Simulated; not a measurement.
# Zn: stress in a strained cell

Aim: deform Zn (zz strain of -3 %) and compute stress, forces and field gradients with LAPW, PAW and all-electron datasets made for the crystal.

Method: DFT PBE, scalar-relativistic.

### 1 The starting structure

Symmetry: P6_3/mmc, No. 194, hexagonal system. The conventional cell has a = 2.665 Å, b = 2.665 Å, c = 4.947 Å, α = 90.00°, β = 90.00°, γ = 120.00°. Zn (site symmetry -6m2) has 12 Zn at 2.66 to 2.91 Å as nearest neighbours.

Structure file:

```cif
data_structure
_symmetry_space_group_name_H-M 'P6_3/mmc'
_symmetry_Int_Tables_number 194
_cell_length_a 2.6648
_cell_length_b 2.6648
_cell_length_c 4.9467
_cell_angle_alpha 90.000
_cell_angle_beta 90.000
_cell_angle_gamma 120.000
_cell_volume 30.42
loop_
_atom_site_label
_atom_site_type_symbol
_atom_site_symmetry_multiplicity
_atom_site_Wyckoff_symbol
_atom_site_fract_x
_atom_site_fract_y
_atom_site_fract_z
_atom_site_occupancy
Zn1 Zn 2 c 0.33333 0.66667 0.25000 1
```

The file gives the conventional cell by its symmetry; the runs use the cell typed in the input.

Atoms are numbered in the order of the input: Zn1, Zn2.

### 2 The deformed structure

Space group P6_3/mmc before, P6_3/mmc after.

### 3 Full-potential LAPW

input.yaml reads:

```yaml
crystal:
  lattice:
    - [2.6647980532, 0.0, 0.0]
    - [-1.3323990266, 2.30778281, 0.0]
    - [0.0, 0.0, 4.798299]
  atoms:
    - { symbol: Zn, position: [0.3333333333, 0.6666666667, 0.25] }
    - { symbol: Zn, position: [0.6666666667, 0.3333333333, 0.75] }
kpoints:
  mp_grid: { grid: [18, 18, 8] }
  band_path:
    path:
      - [0.0, 0.0, 0.0]
      - [0.5, 0.0, 0.0]
      - [0.3333333333, 0.3333333333, 0.0]
      - [0.0, 0.0, 0.0]
      - [0.0, 0.0, 0.5]
      - [0.5, 0.0, 0.5]
      - [0.3333333333, 0.3333333333, 0.5]
      - [0.0, 0.0, 0.5]
      - [0.5, 0.0, 0.5]
    npoints: 5
scf:
  occupations: { method: fermi_dirac, width: 0.03 }
hamiltonian:
  xc: pbe
  pseudopotentials: { kind: all_electron, lapw: { basis_error: 0.00025 } }
output:
  forces: true
  stress: true
  eigenvalues: true
```

On the command line:

```console
$ dft run input.yaml --threads 1 --pin off --max-ram 3072MiB --backend cpu --events-out ev --progress --plain --runs-dir out
```

Output, cut to the lines that bear on the results:

```text
LAPW: plane waves up to 8.986 Å⁻¹, error target 2.5e-4 eV per atom; small_component_spin mean_spin; Zn in spheres of 1.332 Å, 20 of its electrons in bands, Dirac shells []
[...]
Pseudopotentials: kind: all_electron
Pseudopotential: Zn, LAPW, valence charge 20, Koelling and Harmon's equation, gaussian nucleus
Functional definition: PBE
[...]
Crystal: 2 atoms, lattice volume = 29.508 Å³
Basis set: ecut = 307.6542943119377 eV, 361 PW (Γ), exchange–correlation at level 2
Bands: 24, of which v1, the nominal top of the filled ones, is band 20 counted from 1 (19 counted from 0)
Symmetry: 24 space group operations
Space group: P63/mmc (ITA 194), of the structure as read, at distance tolerance 3.1e-5 Å
k-points: 185 of 2592
[...]
SCF iter   1: F=—  HF=-97746.269060 eV  |F-HF|=—  |Δ(HF+E_count)|=         —  Δρ=1.93e-2  dr2=6.26e-2  ethr=1.56e-4  ⟨swp⟩=3.0  Hψ=29880  notcnv=0
[...]
SCF iter   8: F=-97746.034696 eV  HF=-97746.034696 eV  |F-HF|=1.19e-8  |Δ(HF+E_count)|=   1.73e-8  Δρ=5.40e-6  dr2=9.02e-9  ethr=5.00e-10  ⟨swp⟩=2.0  Hψ=12773  notcnv=0
[...]
NSCF: frozen V_eff on 41 k-points
SCF converged after 8 iterations
Free energy (F): -97746.034696 eV
[...]
E sigma→0 (E₀):  -97746.034007 eV
Entropy (-TS):   -0.001377 eV (-0.689 meV/atom)
Fermi energy:    14.540404 eV
[...]
--- Forces (eV/Å), atoms counted from 1 ---
  atom   1  Zn     0.00000000     0.00000000     0.00000000
  atom   2  Zn     0.00000000    -0.00000000     0.00000000
[...]
--- Stress (GPa, compression-positive) ---
        0.780031      -0.000000       0.000000
        0.000000       0.780031       0.000000
        0.000000       0.000000       3.111553
  P = ⅓ Tr σ = 1.5572 GPa (15.572 kbar)
--- Band table (eV; the first three rows and the last of 185) ---
  k-point 0: bands = ["-112.1781", "-112.1768", "-66.3423", "-66.3261", "-66.3170", "-66.3170", "-66.3150", "-66.3150", "3.7915", "5.7778", "6.5225", "6.7239", "6.7239", "6.7855", "6.7855", "7.0836", "7.0836", "7.3390", "7.3390", "10.7904", "11.7884", "29.3040", "31.5506", "31.5506"]
[...]
```

Run time: 46 s. Hardware: 1 thread of Arm Neoverse V1, shared host; peak memory 0.6 GiB.

In short: pressure 1.56 GPa; no gap.

### 4 PAW with frozen cores

input.yaml reads:

```yaml
crystal:
  lattice:
    - [2.6647980532, 0.0, 0.0]
    - [-1.3323990266, 2.30778281, 0.0]
    - [0.0, 0.0, 4.798299]
  atoms:
    - { symbol: Zn, position: [0.3333333333, 0.6666666667, 0.25] }
    - { symbol: Zn, position: [0.6666666667, 0.3333333333, 0.75] }
kpoints:
  mp_grid: { grid: [18, 18, 8] }
scf:
  occupations: { method: fermi_dirac, width: 0.03 }
hamiltonian:
  xc: pbe
  pseudopotentials: { kind: paw }
output:
  forces: true
  stress: true
  eigenvalues: true
  efg: { contact_densities: true }
  write_density: true
  write_potential: true
  elf: true
  volumetric_format: npy
```

On the command line:

```console
$ dft run input.yaml --threads 1 --pin off --max-ram 3072MiB --backend cpu --events-out ev --progress --plain --runs-dir out
```

Output:

```text
Engine: dft
Pseudopotentials: kind: paw
Pseudopotential: Zn, paw, valence charge 12, recommended cutoff 420 eV (normal)
Functional definition: PBE
  parameter kappa = 0.804
  parameter beta = 0.06672455060314922
  exchange = pbe_x(kappa = kappa, mu = beta*pi^2/3)
  correlation = pbe_c(beta = beta)
Crystal: 2 atoms, lattice volume = 29.508 Å³
Basis set: ecut = 420 eV, 575 PW (Γ), exchange–correlation on 36×36×72 points (8 copies of the dense FFT grid, shifted against one another)
Bands: 16, of which v1, the nominal top of the filled ones, is band 12 counted from 1 (11 counted from 0)
Symmetry: 24 space group operations
Space group: P63/mmc (ITA 194), of the structure as read, at distance tolerance 3.1e-5 Å
k-points: 185 of 2592
Non-local potential: Zn, projectors of the file, l = 0: 2, l = 1: 2, l = 2: 3, l = 3: 1
PAW form: soft (Blöchl's): semilocal exchange-correlation on the pseudo side does not see the compensation charge
PAW one-centre angular grid: Zn, 590 points (default); XC on 64 Gauss nodes
Initial density: superposition of atomic densities (neutral atoms: chi_scale 0, normalization atom), corrected by the library's trained network
Initial wavefunctions: pseudopotential atomic-orbital guess
Functional: x = pbe(κ = 0.804, μ = 0.2195149727645171), c = pbe(β = 0.06672455060314922)
SCF iter   1: F=—  HF=-6638.051179 eV  |F-HF|=—  |Δ(HF+E_count)|=         —  Δρ=1.06e-3  dr2=1.60e-4  ethr=1.77e-3  ⟨swp⟩=5.4  Hψ=14703  notcnv=0
preconditioner: auto → none  [metal: Δε(μ)=0.044 eV  Ē_g=13.252 eV  σ=0.030 eV  W_gap=0.34  n_scr=4 (ndim 8)  ℏωp=33.5 eV  f_vac=0.000  D(μ)=0.46/eV (n_scr^D=2)  sad-step TF]
SCF iter   2: F=—  HF=-6638.051527 eV  |F-HF|=—  |Δ(HF+E_count)|=   3.47e-4  Δρ=6.24e-4  dr2=6.17e-5  ethr=6.65e-7  ⟨swp⟩=2.5  Hψ=7177  notcnv=0
SCF iter   3: F=—  HF=-6638.051551 eV  |F-HF|=—  |Δ(HF+E_count)|=   2.39e-5  Δρ=3.22e-4  dr2=1.49e-5  ethr=2.57e-7  ⟨swp⟩=2.0  Hψ=5186  notcnv=0
SCF iter   4: F=—  HF=-6638.051555 eV  |F-HF|=—  |Δ(HF+E_count)|=   4.71e-6  Δρ=5.23e-5  dr2=4.66e-7  ethr=6.20e-8  ⟨swp⟩=2.0  Hψ=5168  notcnv=0
iter 5 did not close the SCF: its close was put off for the readings that it lacked (scf_convergence_deferred on its scf_iter line)
SCF iter   5: F=-6638.051555 eV  HF=-6638.051555 eV  |F-HF|=8.74e-8  |Δ(HF+E_count)|=   1.77e-8  Δρ=2.08e-5  dr2=6.61e-8  ethr=1.94e-9  ⟨swp⟩=2.0  Hψ=5182  notcnv=0
SCF iter   6: F=-6638.051555 eV  HF=-6638.051555 eV  |F-HF|=1.26e-8  |Δ(HF+E_count)|=   2.06e-8  Δρ=7.76e-6  dr2=8.97e-9  ethr=2.75e-10  ⟨swp⟩=5.8  Hψ=18605  notcnv=0
SCF 1 converged in 6 iterations: F = -6638.051555 eV  dr2 = 8.97e-9
SCF converged after 6 iterations
Free energy (F): -6638.051555 eV
Harris-Foulkes:  -6638.051555 eV  (|F-HF|=1.26e-8)
Internal energy: -6638.050180 eV  (E = F + TS)
E sigma→0 (E₀):  -6638.050868 eV
Entropy (-TS):   -0.001376 eV (-0.688 meV/atom)
Fermi energy:    11.620597 eV
--- Per-component energies (eV) ---
  E_band       = 107.099996
  E_kinetic    = 262.440654
  E_local      = -3028.506180  (includes V_loc(G=0)·N_el)
  E_nonlocal   = 1220.726740
  E_hartree    = 1270.464502
  E_xc         = -275.822038
  E_vxc        = -105.773892  (∫ρ·V_xc dr)
  E_paw        = -3649.173228  (= ΣΔE_a)
  E_vpaw       = -782.722397  (= ΣTr[D̂ρ^β])
  E_aug_tail   = -0.000748  (compensation charges beyond the density's cutoff)
  E_ewald      = -2438.179882
  E_smearing   = -0.001376  (= −TS)
  E_closure    = -0.000000  (closes the sum)
  Σ components = -6638.051555   (vs F -6638.051555, Δ=0.00e0)
--- Forces (eV/Å), atoms counted from 1 ---
  atom   1  Zn     0.00000000     0.00000000     0.00000000
  atom   2  Zn     0.00000000    -0.00000000     0.00000000
  max |Σ_I F_I| component: 0.00e0 eV/Å
--- Stress (GPa, compression-positive) ---
        0.753609      -0.000000       0.000000
        0.000000       0.753609       0.000000
        0.000000       0.000000       3.109778
  P = ⅓ Tr σ = 1.5390 GPa (15.390 kbar)
--- PAW observables at the nuclei: V_zz in 10²¹ V/m², potentials from the cell's mean, atoms counted from 1 ---
  atom   1  Zn V_zz =    +2.778769   η = 0.0000   by run symmetry: allowed
            electrostatic potential = -3946.833199 V   contact ρ = 166617.381552 e/Å³
  atom   2  Zn V_zz =    +2.778769   η = 0.0000   by run symmetry: allowed
            electrostatic potential = -3946.833199 V   contact ρ = 166617.381552 e/Å³
--- Band table (eV; the first three rows and the last of 185) ---
  k-point 0: bands = ["0.8718", "2.8512", "3.5928", "3.7944", "3.7944", "3.8560", "3.8560", "4.1535", "4.1535", "4.4085", "4.4085", "7.8688", "8.8680", "26.3736", "28.6255", "28.6255"]
  k-point 1: bands = ["0.9740", "2.8431", "3.5916", "3.7917", "3.7917", "3.8501", "3.8501", "4.1683", "4.1683", "4.4024", "4.4024", "6.7020", "10.2525", "24.6368", "28.7276", "28.7276"]
  k-point 2: bands = ["1.2736", "2.8013", "3.5963", "3.7875", "3.7875", "3.8346", "3.8346", "4.2069", "4.2069", "4.3837", "4.3837", "5.3926", "12.2304", "21.9685", "29.0251", "29.0251"]
  k-point 184: bands = ["3.4838", "3.4838", "3.6204", "3.6204", "3.8199", "3.8199", "4.0224", "4.0224", "4.4127", "4.4127", "12.2983", "12.2983", "13.2612", "13.2612", "13.6018", "13.6018"]
```

Wall time 7.1 s (1 thread of Arm Neoverse V1, shared host); peak memory 0.37 GiB.

This run gives: pressure 1.54 GPa; no gap; Vzz Zn1 2.78 (η = 0.00) (10²¹ V/m²).

Density in a lattice plane of the grid's cell (edges 2.66 and 4.80 Å, at 0.333 of the third edge), which holds Zn.

Values in e/Å³, 12 rows by 6 columns:
```
 0.20  0.16  0.21  0.43  0.64  0.43
 0.37  0.21  0.39  2.01  7.61  2.24
 0.53  0.25  0.55  6.24 38.53  7.71
 0.37  0.21  0.39  2.01  7.61  2.24
 0.20  0.16  0.21  0.43  0.64  0.43
 0.15  0.15  0.16  0.18  0.18  0.18
 0.20  0.23  0.21  0.17  0.15  0.17
 0.37  0.54  0.39  0.23  0.18  0.22
 0.51  0.84  0.55  0.26  0.20  0.26
 0.37  0.54  0.39  0.23  0.18  0.22
 0.20  0.23  0.21  0.17  0.15  0.17
 0.15  0.15  0.16  0.18  0.18  0.18
```
Columns run along the first of these edges and rows up along the second, over one cell in 6 and 12 even steps from the bottom left corner. Atoms in the plane (fractional): Zn at (0.67, 0.75).

ELF in the same plane.

Ten even steps from '0' (0.00) to '9' (0.44):
```
56665544444444
46765444333344
45765442100134
45765420000013
45765420000003
45765420000013
45765442100134
46765444333344
56665544444444
55555555444555
55445566666666
44444567888765
44444557899865
44444456899865
44334456899865
44444456899865
44444557899865
44444567888765
55445566666666
55555555444555
```
Columns run along the first of these edges and rows up along the second, over one cell in 14 and 20 even steps from the bottom left corner. Atoms in the plane (fractional): Zn at (0.67, 0.75).

Both are smooth fields of the valence electrons: close to the nuclei they are not physical.

### 5 Datasets made for this crystal

Edit input.yaml of step 4 so:

```diff
@@ -14,3 +14,3 @@
   xc: pbe
-  pseudopotentials: { kind: paw }
+  pseudopotentials: { kind: all_electron, datasets: crystal }
 output:
@@ -20,5 +20 @@
   efg: { contact_densities: true }
-  write_density: true
-  write_potential: true
-  elf: true
-  volumetric_format: npy
```

On the command line:

```console
$ dft run input.yaml --threads 1 --pin off --max-ram 3072MiB --backend cpu --events-out ev --progress --plain --runs-dir out
```

Output, cut to the lines that bear on the results:

```text
[...]
Pseudopotentials: kind: all_electron
Pseudopotential: Zn, paw, valence charge 20, recommended cutoff 260 eV (normal), Koelling and Harmon's equation, gaussian nucleus
Functional definition: PBE
[...]
Crystal: 2 atoms, lattice volume = 29.508 Å³
Basis set: ecut = 260 eV, 289 PW (Γ), exchange–correlation on 30×30×54 points (8 copies of the dense FFT grid, shifted against one another)
Bands: 16, of which v1, the nominal top of the filled ones, is band 12 counted from 1 (11 counted from 0)
Symmetry: 24 space group operations
Space group: P63/mmc (ITA 194), of the structure as read, at distance tolerance 3.1e-5 Å
k-points: 185 of 2592
[...]
SCF iter   1: F=—  HF=-97746.156614 eV  |F-HF|=—  |Δ(HF+E_count)|=         —  Δρ=4.26e-2  dr2=5.38e-1  ethr=2.43e-3  ⟨swp⟩=3.1  Hψ=15780  notcnv=0
[...]
  atom   1  Zn     0.00000000     0.00000000     0.00000000
  atom   2  Zn     0.00000000    -0.00000000     0.00000000
[...]
--- Stress (GPa, compression-positive) ---
        0.781988       0.000000       0.000000
        0.000000       0.781988       0.000000
        0.000000       0.000000       3.112973
  P = ⅓ Tr σ = 1.5590 GPa (15.590 kbar)
  It holds what live shells' own plane waves past their cutoff add
--- PAW observables at the nuclei: V_zz in 10²¹ V/m², potentials from the cell's mean, atoms counted from 1 ---
  atom   1  Zn V_zz =    +2.775593   η = 0.0000   by run symmetry: allowed
            electrostatic potential = -3946.886964 V   contact ρ = 166688.761985 e/Å³
  atom   2  Zn V_zz =    +2.775593   η = 0.0000   by run symmetry: allowed
            electrostatic potential = -3946.886964 V   contact ρ = 166688.761985 e/Å³
--- Band table (eV; the first three rows and the last of 185) ---
  k-point 0: bands = ["3.7915", "5.7779", "6.5227", "6.7241", "6.7241", "6.7857", "6.7857", "7.0838", "7.0838", "7.3391", "7.3391", "10.7904", "11.7885", "29.3040", "31.5506"]
[...]
```

Wall time 17 s (1 thread of Arm Neoverse V1, shared host); peak memory 0.52 GiB.

Result: pressure 1.56 GPa; no gap; Vzz Zn1 2.78 (η = 0.00) (10²¹ V/m²).

### 6 Side by side

Stress (GPa, compression positive):

```csv
method,xx,yy,zz,yz,xz,xy
LAPW,0.78,0.78,3.11,0.00,0.00,0.00
PAW,0.75,0.75,3.11,0.00,0.00,0.00
crystal datasets,0.78,0.78,3.11,0.00,0.00,0.00
```

| method | pressure (GPa) | Vzz Zn1 (10²¹ V/m²) | SCF cycles, all passes |
| --- | --- | --- | --- |
| LAPW | 1.56 | – | 8 |
| PAW | 1.54 | 2.78 | 6 |
| crystal datasets | 1.56 | 2.78 | 8 |

### 7 Outcome

| quantity | value |
| --- | --- |
| pressure | LAPW 1.56, PAW 1.54, crystal datasets 1.56 GPa |
| largest shear or deviatoric stress (LAPW) | 1.55 GPa |

**Reading.** The largest part of the stress beyond the pressure is 1.55 GPa in size, in the zz component; the atoms are carried along and not relaxed. No run of the undeformed cell stands beside it, so the pressure holds what the given cell had before the change. PAW: stress within 0.03 GPa of LAPW. Crystal datasets: stress within 0.01 GPa of LAPW.
